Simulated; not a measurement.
# TiOs: a two-dimensional strain map, part 2 of 2

The task, for TiOs: map the energy over biaxial and axial strain.

DFT PBEsol, scalar-relativistic, plane waves, PAW. Earlier steps stand in the parts before.

### 17 At p = 0.000, q = -0.025

Input file input.yaml:

```yaml
crystal:
  lattice:
    - [3.08, 0.0, 0.0]
    - [0.0, 3.08, 0.0]
    - [0.0, 0.0, 3.003]
  atoms:
    - { symbol: Ti, position: [0.5, 0.5, 0.5] }
    - { symbol: Os, position: [0.0, 0.0, 0.0] }
basis:
  ecutwfc: 420
kpoints:
  mp_grid: { grid: [16, 16, 16] }
hamiltonian:
  xc: pbesol
scf:
  occupations: { method: gaussian, width: 0.15 }
output:
  forces: true
  stress: true
  eigenvalues: true
```

Started as:

```console
$ dft run input.yaml --threads 1 --pin off --max-ram 2560MiB --backend cpu --events-out ev --progress --plain --runs-dir out
```

The log of the run (excerpt; [...] marks lines left out):

```text
[...]
SCF converged after 6 iterations
Free energy (F): -13726.353967 eV
[...]
E sigma→0 (E₀):  -13726.351583 eV
Entropy (-TS):   -0.004767 eV (-2.383 meV/atom)
Fermi energy:    20.803557 eV
[...]
--- Forces (eV/Å), atoms counted from 1 ---
  atom   1  Ti     0.00000000     0.00000000     0.00000000
  atom   2  Os    -0.00000000     0.00000000     0.00000000
[...]
--- Stress (GPa, compression-positive) ---
       -0.823691       0.000000       0.000000
        0.000000      -0.823691       0.000000
        0.000000       0.000000       8.080522
  P = ⅓ Tr σ = 2.1444 GPa (21.444 kbar)
--- Band table (eV; the first three rows and the last of 405) ---
  k-point 0: bands = ["-65.1308", "-35.8561", "-24.5179", "-24.5179", "-24.4624", "-12.1149", "-12.1149", "-12.0880", "12.1361", "15.2900", "15.3429", "19.2528", "19.5310", "19.5310", "22.5467", "22.8615", "24.6146", "24.6146"]
[...]
```

Run time: 14 s. Hardware: 1 thread of Arm Neoverse V1, shared host; peak memory 0.45 GiB.

### 18 Point p = 0.000, q = 0.025

input.yaml: that of step 17 with these lines changed.

```diff
@@ -4,3 +4,3 @@
     - [0.0, 3.08, 0.0]
-    - [0.0, 0.0, 3.003]
+    - [0.0, 0.0, 3.157]
   atoms:
```

Started as:

```console
$ dft run input.yaml --threads 1 --pin off --max-ram 2560MiB --backend cpu --events-out ev --progress --plain --runs-dir out
```

The log of the run (excerpt; [...] marks lines left out):

```text
[...]
SCF converged after 6 iterations
Free energy (F): -13726.315490 eV
[...]
E sigma→0 (E₀):  -13726.313089 eV
Entropy (-TS):   -0.004801 eV (-2.400 meV/atom)
Fermi energy:    19.608177 eV
[...]
--- Forces (eV/Å), atoms counted from 1 ---
  atom   1  Ti     0.00000000     0.00000000     0.00000000
  atom   2  Os    -0.00000000    -0.00000000     0.00000000
[...]
--- Stress (GPa, compression-positive) ---
       -7.803450       0.000000       0.000000
        0.000000      -7.803450       0.000000
        0.000000       0.000000     -15.128647
  P = ⅓ Tr σ = -10.2452 GPa (-102.452 kbar)
--- Band table (eV; the first three rows and the last of 405) ---
  k-point 0: bands = ["-66.2948", "-37.1620", "-25.6831", "-25.6346", "-25.6346", "-13.4271", "-13.4071", "-13.4071", "11.1896", "14.4706", "14.5218", "18.2478", "18.2478", "18.4926", "21.2707", "21.5430", "23.1459", "23.2085"]
[...]
```

Run time: 12 s. Hardware: 1 thread of Arm Neoverse V1, shared host; peak memory 0.46 GiB.

### 19 Point p = 0.025, q = -0.050

input.yaml: that of step 18 with these lines changed.

```diff
@@ -2,5 +2,5 @@
   lattice:
-    - [3.08, 0.0, 0.0]
-    - [0.0, 3.08, 0.0]
-    - [0.0, 0.0, 3.157]
+    - [3.157, 0.0, 0.0]
+    - [0.0, 3.157, 0.0]
+    - [0.0, 0.0, 2.926]
   atoms:
```

Started as:

```console
$ dft run input.yaml --threads 1 --pin off --max-ram 2560MiB --backend cpu --events-out ev --progress --plain --runs-dir out
```

The log of the run (excerpt; [...] marks lines left out):

```text
[...]
SCF converged after 6 iterations
Free energy (F): -13726.243125 eV
[...]
E sigma→0 (E₀):  -13726.240798 eV
Entropy (-TS):   -0.004654 eV (-2.327 meV/atom)
Fermi energy:    20.260145 eV
[...]
--- Forces (eV/Å), atoms counted from 1 ---
  atom   1  Ti     0.00000000     0.00000000     0.00000000
  atom   2  Os     0.00000000     0.00000000     0.00000000
[...]
--- Stress (GPa, compression-positive) ---
      -12.024720       0.000000       0.000000
        0.000000     -12.024720       0.000000
        0.000000       0.000000      14.484722
  P = ⅓ Tr σ = -3.1882 GPa (-31.882 kbar)
--- Band table (eV; the first three rows and the last of 405) ---
  k-point 0: bands = ["-65.6663", "-36.4653", "-25.0812", "-25.0812", "-24.9136", "-12.7391", "-12.7391", "-12.6555", "11.6845", "14.8589", "15.0026", "18.4038", "19.2436", "19.2436", "21.5833", "22.5159", "23.9047", "23.9047"]
[...]
```

Run time: 11 s. Hardware: 1 thread of Arm Neoverse V1, shared host; peak memory 0.45 GiB.

### 20 At p = 0.025, q = 0.000

input.yaml: that of step 19 with these lines changed.

```diff
@@ -4,3 +4,3 @@
     - [0.0, 3.157, 0.0]
-    - [0.0, 0.0, 2.926]
+    - [0.0, 0.0, 3.08]
   atoms:
```

Started as:

```console
$ dft run input.yaml --threads 1 --pin off --max-ram 2560MiB --backend cpu --events-out ev --progress --plain --runs-dir out
```

The log of the run (excerpt; [...] marks lines left out):

```text
[...]
SCF converged after 6 iterations
Free energy (F): -13726.254937 eV
[...]
E sigma→0 (E₀):  -13726.252648 eV
Entropy (-TS):   -0.004579 eV (-2.289 meV/atom)
Fermi energy:    19.038251 eV
[...]
--- Forces (eV/Å), atoms counted from 1 ---
  atom   1  Ti     0.00000000     0.00000000     0.00000000
  atom   2  Os    -0.00000000     0.00000000     0.00000000
[...]
--- Stress (GPa, compression-positive) ---
      -17.814951       0.000000       0.000000
        0.000000     -17.814951       0.000000
        0.000000       0.000000     -10.574054
  P = ⅓ Tr σ = -15.4013 GPa (-154.013 kbar)
--- Band table (eV; the first three rows and the last of 405) ---
  k-point 0: bands = ["-66.8505", "-37.7879", "-26.2169", "-26.2169", "-26.1687", "-14.0465", "-14.0465", "-14.0262", "10.7439", "14.0787", "14.1255", "17.6354", "17.8813", "17.8813", "20.6505", "20.9221", "22.4761", "22.4761"]
[...]
```

Wall time 12 s (1 thread of Arm Neoverse V1, shared host); peak memory 0.46 GiB.

### 21 At p = 0.025, q = 0.050

input.yaml: that of step 20 with these lines changed.

```diff
@@ -4,3 +4,3 @@
     - [0.0, 3.157, 0.0]
-    - [0.0, 0.0, 3.08]
+    - [0.0, 0.0, 3.234]
   atoms:
```

Started as:

```console
$ dft run input.yaml --threads 1 --pin off --max-ram 2560MiB --backend cpu --events-out ev --progress --plain --runs-dir out
```

The log of the run (excerpt; [...] marks lines left out):

```text
[...]
SCF converged after 6 iterations
Free energy (F): -13726.065225 eV
[...]
E sigma→0 (E₀):  -13726.062971 eV
Entropy (-TS):   -0.004507 eV (-2.254 meV/atom)
Fermi energy:    17.947973 eV
[...]
--- Forces (eV/Å), atoms counted from 1 ---
  atom   1  Ti     0.00000000    -0.00000000    -0.00000000
  atom   2  Os    -0.00000000     0.00000000     0.00000000
[...]
--- Stress (GPa, compression-positive) ---
      -21.954317      -0.000000       0.000000
       -0.000000     -21.954317      -0.000000
        0.000000      -0.000000     -27.983489
  P = ⅓ Tr σ = -23.9640 GPa (-239.640 kbar)
--- Band table (eV; the first three rows and the last of 405) ---
  k-point 0: bands = ["-67.9126", "-38.9883", "-27.2816", "-27.2385", "-27.2385", "-15.2491", "-15.2345", "-15.2345", "9.9031", "13.3216", "13.3679", "16.7121", "16.7121", "16.9292", "19.4800", "19.7154", "21.1388", "21.1930"]
[...]
```

Run time: 12 s. Hardware: 1 thread of Arm Neoverse V1, shared host; peak memory 0.47 GiB.

### 22 At p = 0.050, q = -0.025

input.yaml: that of step 21 with these lines changed.

```diff
@@ -2,5 +2,5 @@
   lattice:
-    - [3.157, 0.0, 0.0]
-    - [0.0, 3.157, 0.0]
-    - [0.0, 0.0, 3.234]
+    - [3.234, 0.0, 0.0]
+    - [0.0, 3.234, 0.0]
+    - [0.0, 0.0, 3.003]
   atoms:
@@ -20 +20,5 @@
   eigenvalues: true
+  write_density: true
+  write_potential: true
+  elf: true
+  volumetric_format: npy
```

Started as:

```console
$ dft run input.yaml --threads 1 --pin off --max-ram 2560MiB --backend cpu --events-out ev --progress --plain --runs-dir out
```

The log of the run (excerpt; [...] marks lines left out):

```text
[...]
SCF converged after 6 iterations
Free energy (F): -13726.085520 eV
[...]
E sigma→0 (E₀):  -13726.083379 eV
Entropy (-TS):   -0.004283 eV (-2.142 meV/atom)
Fermi energy:    18.545290 eV
[...]
--- Forces (eV/Å), atoms counted from 1 ---
  atom   1  Ti     0.00000000    -0.00000000     0.00000000
  atom   2  Os    -0.00000000     0.00000000     0.00000000
[...]
--- Stress (GPa, compression-positive) ---
      -26.219476       0.000000       0.000000
        0.000000     -26.219476       0.000000
        0.000000       0.000000      -4.615604
  P = ⅓ Tr σ = -19.0182 GPa (-190.182 kbar)
--- Band table (eV; the first three rows and the last of 405) ---
  k-point 0: bands = ["-67.3395", "-38.3454", "-26.7311", "-26.7311", "-26.5852", "-14.6147", "-14.6147", "-14.5514", "10.3428", "13.6818", "13.8076", "16.8677", "17.6102", "17.6102", "19.7852", "20.5914", "21.8313", "21.8313"]
[...]
```

Run time: 17 s. Hardware: 1 thread of Arm Neoverse V1, shared host; peak memory 0.45 GiB.

Density in a lattice plane of the grid's cell (edges 3.23 and 3.00 Å, at 0.000 of the third edge), which holds Os.

Ten even steps from '0' (0.16 e/Å³) to '9' (7.90 e/Å³):
```
999853100000000000135899
998642100000000000124689
665431100000000000113456
433211000000000000011233
111100000000000000000111
000000000000000000000000
000000000000000000000000
000000000000000000000000
000000000000000000000000
000000000000000000000000
000000000000000000000000
000000000000000000000000
111100000000000000000111
433211000000000000011233
665431100000000000113456
998642100000000000124689
999853100000000000135899
999863200000000000236899
```
Columns run along the first of these edges and rows up along the second, over one cell in 24 and 18 even steps from the bottom left corner. Atoms in the plane (fractional): Os at (0.00, 0.00).

ELF in the same plane.

Ten even steps from '0' (0.20) to '9' (0.69):
```
357996300124542100369975
789996310134543101369998
899975311234543211357999
666653222344444322235666
333322223344444332222333
000112333333333333321100
011223444332223344432211
333344444321112344444333
444555544321112344555544
333344444321112344444333
011223444332223344432211
000112333333333333321100
333322223344444332222333
666653222344444322235666
899975311234543211357999
789996310134543101369998
357996300124542100369975
035886300024442000368853
```
Columns run along the first of these edges and rows up along the second, over one cell in 24 and 18 even steps from the bottom left corner. Atoms in the plane (fractional): Os at (0.00, 0.00).

Both are smooth fields of the valence electrons: close to the nuclei they are not physical.

Outside the cores ELF peaks at 0.48 between the atoms, 1.6 Å from Os.

### 23 Point p = 0.050, q = 0.025

input.yaml: that of step 22 with these lines changed.

```diff
@@ -4,3 +4,3 @@
     - [0.0, 3.234, 0.0]
-    - [0.0, 0.0, 3.003]
+    - [0.0, 0.0, 3.157]
   atoms:
```

Started as:

```console
$ dft run input.yaml --threads 1 --pin off --max-ram 2560MiB --backend cpu --events-out ev --progress --plain --runs-dir out
```

The log of the run:

```text
[... 31 lines left out ...]
SCF 1 converged in 6 iterations: F = -13725.938542 eV  dr2 = 3.40e-9
SCF converged after 6 iterations
Free energy (F): -13725.938542 eV
Harris-Foulkes:  -13725.938542 eV  (|F-HF|=6.89e-10)
Internal energy: -13725.934136 eV  (E = F + TS)
E sigma→0 (E₀):  -13725.936339 eV
Entropy (-TS):   -0.004407 eV (-2.203 meV/atom)
Fermi energy:    17.429765 eV
--- Per-component energies (eV) ---
  E_band       = -301.769404
  E_kinetic    = 828.157945
  E_local      = -1771.883642  (includes V_loc(G=0)·N_el)
  E_nonlocal   = 7.578587
  E_hartree    = 708.439168
  E_xc         = -360.019753
  E_vxc        = -402.722214  (∫ρ·V_xc dr)
  E_paw        = -9900.514596  (= ΣΔE_a)
  E_vpaw       = -379.775772  (= ΣTr[D̂ρ^β])
  E_aug_tail   = 0.000050  (compensation charges beyond the density's cutoff)
  E_ewald      = -3238.079212
  E_core_change = 0.387317  (= ΣΔE_core)
  E_smearing   = -0.004407  (= −TS)
  E_closure    = 0.000000  (closes the sum)
  Σ components = -13725.938542   (vs F -13725.938542, Δ=0.00e0)
--- Forces (eV/Å), atoms counted from 1 ---
  atom   1  Ti     0.00000000     0.00000000     0.00000000
  atom   2  Os    -0.00000000     0.00000000     0.00000000
  max |Σ_I F_I| component: 2.17e-29 eV/Å
--- Stress (GPa, compression-positive) ---
      -29.450576       0.000000       0.000000
        0.000000     -29.450576       0.000000
        0.000000       0.000000     -23.485586
  P = ⅓ Tr σ = -27.4622 GPa (-274.622 kbar)
--- Band table (eV; the first three rows and the last of 405) ---
  k-point 0: bands = ["-68.4195", "-39.5628", "-27.7695", "-27.7695", "-27.7268", "-15.8183", "-15.8183", "-15.8030", "9.5064", "12.9598", "13.0016", "16.1539", "16.3719", "16.3719", "18.9118", "19.1467", "20.5277", "20.5277"]
  k-point 1: bands = ["-68.4193", "-39.5623", "-27.7690", "-27.7690", "-27.7309", "-15.8181", "-15.8181", "-15.8100", "9.5850", "12.9969", "13.0571", "16.1822", "16.3520", "16.3520", "18.9430", "19.0775", "20.3586", "20.3586"]
  k-point 2: bands = ["-68.4189", "-39.5608", "-27.7677", "-27.7677", "-27.7425", "-15.8299", "-15.8177", "-15.8177", "9.8161", "13.1068", "13.2168", "16.2660", "16.2965", "16.2965", "18.8766", "19.0323", "19.9453", "19.9453"]
  k-point 404: bands = ["-68.4108", "-39.5253", "-27.8346", "-27.8346", "-27.8214", "-15.9544", "-15.9321", "-15.9321", "14.1609", "14.1609", "14.2481", "16.0505", "16.0505", "16.1574", "18.3883", "18.5693", "19.9586", "20.0479"]
```

It took 17 s on 1 thread of Arm Neoverse V1, shared host; peak memory 0.46 GiB.

Density in a lattice plane of the grid's cell (edges 3.23 and 3.16 Å, at 0.000 of the third edge), which holds Os.

Values in e/Å³, 12 rows by 12 columns:
```
7.60 6.95 4.26 1.45 0.50 0.28 0.25 0.28 0.50 1.45 4.26 6.95
5.18 4.39 2.45 0.92 0.41 0.26 0.23 0.26 0.41 0.92 2.45 4.39
1.77 1.47 0.90 0.51 0.31 0.23 0.21 0.23 0.31 0.51 0.90 1.47
0.58 0.53 0.43 0.32 0.24 0.20 0.18 0.20 0.24 0.32 0.43 0.53
0.32 0.31 0.28 0.24 0.20 0.17 0.16 0.17 0.20 0.24 0.28 0.31
0.27 0.26 0.24 0.22 0.19 0.16 0.15 0.16 0.19 0.22 0.24 0.26
0.32 0.31 0.28 0.24 0.20 0.17 0.16 0.17 0.20 0.24 0.28 0.31
0.58 0.53 0.43 0.32 0.24 0.20 0.18 0.20 0.24 0.32 0.43 0.53
1.77 1.47 0.90 0.51 0.31 0.23 0.21 0.23 0.31 0.51 0.90 1.47
5.18 4.39 2.45 0.92 0.41 0.26 0.23 0.26 0.41 0.92 2.45 4.39
7.60 6.95 4.26 1.45 0.50 0.28 0.25 0.28 0.50 1.45 4.26 6.95
7.76 7.58 5.01 1.72 0.54 0.29 0.25 0.29 0.54 1.72 5.01 7.58
```
Columns run along the first of these edges and rows up along the second, over one cell in 12 and 12 even steps from the bottom left corner. Atoms in the plane (fractional): Os at (0.00, 0.00).

ELF in the same plane.

Values, 12 rows by 12 columns:
```
0.48 0.62 0.64 0.38 0.22 0.34 0.44 0.34 0.22 0.38 0.64 0.62
0.62 0.64 0.56 0.35 0.29 0.39 0.45 0.39 0.29 0.35 0.56 0.64
0.39 0.39 0.35 0.31 0.36 0.42 0.44 0.42 0.36 0.31 0.35 0.39
0.20 0.23 0.29 0.36 0.40 0.39 0.38 0.39 0.40 0.36 0.29 0.23
0.31 0.33 0.39 0.42 0.39 0.33 0.30 0.33 0.39 0.42 0.39 0.33
0.45 0.45 0.46 0.45 0.39 0.30 0.26 0.30 0.39 0.45 0.46 0.45
0.31 0.33 0.39 0.42 0.39 0.33 0.30 0.33 0.39 0.42 0.39 0.33
0.20 0.23 0.29 0.36 0.40 0.39 0.38 0.39 0.40 0.36 0.29 0.23
0.39 0.39 0.35 0.31 0.36 0.42 0.44 0.42 0.36 0.31 0.35 0.39
0.62 0.64 0.56 0.35 0.29 0.39 0.45 0.39 0.29 0.35 0.56 0.64
0.48 0.62 0.64 0.38 0.22 0.34 0.44 0.34 0.22 0.38 0.64 0.62
0.23 0.49 0.62 0.38 0.20 0.31 0.43 0.31 0.20 0.38 0.62 0.49
```
Columns run along the first of these edges and rows up along the second, over one cell in 12 and 12 even steps from the bottom left corner. Atoms in the plane (fractional): Os at (0.00, 0.00).

Both are smooth fields of the valence electrons: close to the nuclei they are not physical.

Maxima of ELF outside the ion cores: 0.46 between the atoms, 1.7 Å from Os.

### 24 At p = -0.025, q = -0.025

input.yaml: that of step 23 with these lines changed.

```diff
@@ -2,5 +2,5 @@
   lattice:
-    - [3.234, 0.0, 0.0]
-    - [0.0, 3.234, 0.0]
-    - [0.0, 0.0, 3.157]
+    - [3.003, 0.0, 0.0]
+    - [0.0, 3.003, 0.0]
+    - [0.0, 0.0, 3.003]
   atoms:
@@ -20,5 +20 @@
   eigenvalues: true
-  write_density: true
-  write_potential: true
-  elf: true
-  volumetric_format: npy
```

Started as:

```console
$ dft run input.yaml --threads 1 --pin off --max-ram 2560MiB --backend cpu --events-out ev --progress --plain --runs-dir out
```

The log of the run (excerpt; [...] marks lines left out):

```text
[...]
SCF converged after 6 iterations
Free energy (F): -13726.284306 eV
[...]
E sigma→0 (E₀):  -13726.282019 eV
Entropy (-TS):   -0.004573 eV (-2.287 meV/atom)
Fermi energy:    22.070023 eV
[...]
--- Forces (eV/Å), atoms counted from 1 ---
  atom   1  Ti     0.00000000    -0.00000000     0.00000000
  atom   2  Os    -0.00000000    -0.00000000    -0.00000000
[...]
--- Stress (GPa, compression-positive) ---
       17.531791       0.000000       0.000000
        0.000000      17.531791       0.000000
        0.000000       0.000000      17.531791
  P = ⅓ Tr σ = 17.5318 GPa (175.318 kbar)
--- Band table (eV; the first three rows and the last of 165) ---
  k-point 0: bands = ["-63.9018", "-34.4819", "-23.2850", "-23.2850", "-23.2850", "-10.7279", "-10.7279", "-10.7279", "13.1585", "16.1776", "16.1776", "20.6030", "20.6030", "20.6030", "24.0797", "24.0797", "26.1724", "26.1724"]
[...]
```

It took 5 s on 1 thread of Arm Neoverse V1, shared host; peak memory 0.36 GiB.

### 25 p = -0.025, q = 0.025

input.yaml: that of step 24 with these lines changed.

```diff
@@ -4,3 +4,3 @@
     - [0.0, 3.003, 0.0]
-    - [0.0, 0.0, 3.003]
+    - [0.0, 0.0, 3.157]
   atoms:
```

Started as:

```console
$ dft run input.yaml --threads 1 --pin off --max-ram 2560MiB --backend cpu --events-out ev --progress --plain --runs-dir out
```

The log of the run (excerpt; [...] marks lines left out):

```text
[...]
SCF converged after 6 iterations
Free energy (F): -13726.318025 eV
[...]
E sigma→0 (E₀):  -13726.315386 eV
Entropy (-TS):   -0.005278 eV (-2.639 meV/atom)
Fermi energy:    20.833023 eV
[...]
--- Forces (eV/Å), atoms counted from 1 ---
  atom   1  Ti     0.00000000    -0.00000000    -0.00000000
  atom   2  Os    -0.00000000     0.00000000     0.00000000
[...]
--- Stress (GPa, compression-positive) ---
        7.936787      -0.000000       0.000000
       -0.000000       7.936787      -0.000000
        0.000000      -0.000000      -8.218402
  P = ⅓ Tr σ = 2.5517 GPa (25.517 kbar)
--- Band table (eV; the first three rows and the last of 405) ---
  k-point 0: bands = ["-65.1097", "-35.8358", "-24.5470", "-24.4424", "-24.4424", "-12.1153", "-12.0682", "-12.0682", "12.1478", "15.2733", "15.3851", "19.2984", "19.2984", "19.8178", "22.4125", "22.9968", "24.5715", "24.7080"]
[...]
```

Wall time 15 s (1 thread of Arm Neoverse V1, shared host); peak memory 0.45 GiB.

### 26 At p = 0.025, q = -0.025

input.yaml: that of step 25 with these lines changed.

```diff
@@ -2,5 +2,5 @@
   lattice:
-    - [3.003, 0.0, 0.0]
-    - [0.0, 3.003, 0.0]
-    - [0.0, 0.0, 3.157]
+    - [3.157, 0.0, 0.0]
+    - [0.0, 3.157, 0.0]
+    - [0.0, 0.0, 3.003]
   atoms:
```

Started as:

```console
$ dft run input.yaml --threads 1 --pin off --max-ram 2560MiB --backend cpu --events-out ev --progress --plain --runs-dir out
```

The log of the run (excerpt; [...] marks lines left out):

```text
[...]
SCF converged after 6 iterations
Free energy (F): -13726.279019 eV
[...]
E sigma→0 (E₀):  -13726.276871 eV
Entropy (-TS):   -0.004296 eV (-2.148 meV/atom)
Fermi energy:    19.630126 eV
[...]
--- Forces (eV/Å), atoms counted from 1 ---
  atom   1  Ti     0.00000000    -0.00000000    -0.00000000
  atom   2  Os     0.00000000     0.00000000     0.00000000
[...]
--- Stress (GPa, compression-positive) ---
      -15.177583      -0.000000       0.000000
       -0.000000     -15.177583      -0.000000
        0.000000      -0.000000       0.872668
  P = ⅓ Tr σ = -9.8275 GPa (-98.275 kbar)
--- Band table (eV; the first three rows and the last of 405) ---
  k-point 0: bands = ["-66.2748", "-37.1428", "-25.6644", "-25.6644", "-25.5607", "-13.4086", "-13.4086", "-13.3611", "11.2007", "14.4595", "14.5545", "18.0111", "18.5359", "18.5359", "21.1172", "21.6990", "23.1703", "23.1703"]
[...]
```

It took 12 s on 1 thread of Arm Neoverse V1, shared host; peak memory 0.46 GiB.

### 27 At p = 0.025, q = 0.025

input.yaml: that of step 26 with these lines changed.

```diff
@@ -4,3 +4,3 @@
     - [0.0, 3.157, 0.0]
-    - [0.0, 0.0, 3.003]
+    - [0.0, 0.0, 3.157]
   atoms:
```

Started as:

```console
$ dft run input.yaml --threads 1 --pin off --max-ram 2560MiB --backend cpu --events-out ev --progress --plain --runs-dir out
```

The log of the run (excerpt; [...] marks lines left out):

```text
[...]
SCF converged after 6 iterations
Free energy (F): -13726.180856 eV
[...]
E sigma→0 (E₀):  -13726.178453 eV
Entropy (-TS):   -0.004805 eV (-2.403 meV/atom)
Fermi energy:    18.476888 eV
[...]
--- Forces (eV/Å), atoms counted from 1 ---
  atom   1  Ti     0.00000000     0.00000000     0.00000000
  atom   2  Os    -0.00000000     0.00000000    -0.00000000
[...]
--- Stress (GPa, compression-positive) ---
      -20.062874      -0.000000       0.000000
       -0.000000     -20.062874       0.000000
        0.000000       0.000000     -20.062874
  P = ⅓ Tr σ = -20.0629 GPa (-200.629 kbar)
--- Band table (eV; the first three rows and the last of 165) ---
  k-point 0: bands = ["-67.3957", "-38.4030", "-26.7410", "-26.7410", "-26.7410", "-14.6550", "-14.6550", "-14.6550", "10.3120", "13.7150", "13.7150", "17.2749", "17.2749", "17.2749", "20.1828", "20.1828", "21.8178", "21.8178"]
[...]
```

Wall time 5.1 s (1 thread of Arm Neoverse V1, shared host); peak memory 0.36 GiB.

### 28 Results of the scan

Energy above the undisturbed cell in meV/atom; points alike by symmetry are filled in, and a dash was not computed:

| p \ q | -0.050 | -0.025 | 0.000 | 0.025 | 0.050 |
| --- | --- | --- | --- | --- | --- |
| -0.050 | 240.9 | 161.0 | 115.8 | 100.0 | 108.3 |
| -0.025 | 94.0 | 38.4 | 16.1 | 21.5 | 50.3 |
| 0.000 | 38.7 | 3.6 | 0.0 | 22.8 | 67.7 |
| 0.025 | 59.0 | 41.0 | 53.1 | 90.1 | 147.9 |
| 0.050 | 141.0 | 137.8 | 162.7 | 211.3 | 279.5 |

Pressure in GPa:

```
 p \ q  -0.050  -0.025  0.000  0.025  0.050
-0.050    48.3    37.1   27.4   19.0   11.7
-0.025    26.9    17.5    9.5    2.6   -3.4
 0.000    10.0     2.1   -4.6  -10.2  -15.1
 0.025    -3.2    -9.8  -15.4  -20.1  -24.0
 0.050   -13.4   -19.0  -23.7  -27.5  -30.6
```

### 29 Summary of results

This closing draws on all 2 parts.

| quantity | value |
| --- | --- |
| highest point | 279.5 meV/atom at (p, q) = (0.050, 0.050) |
| lowest point away from the origin | 3.6 meV/atom at (0.000, -0.025) |

In words: The undisturbed cell is the lowest computed point. At |p| = |q| = 0.050, points where p and q have the same sign cost 260.2 meV/atom on average, those of opposite sign 124.6: stretching in the plane is cheaper with a contraction along z. The runs treat Os without spin-orbit coupling.
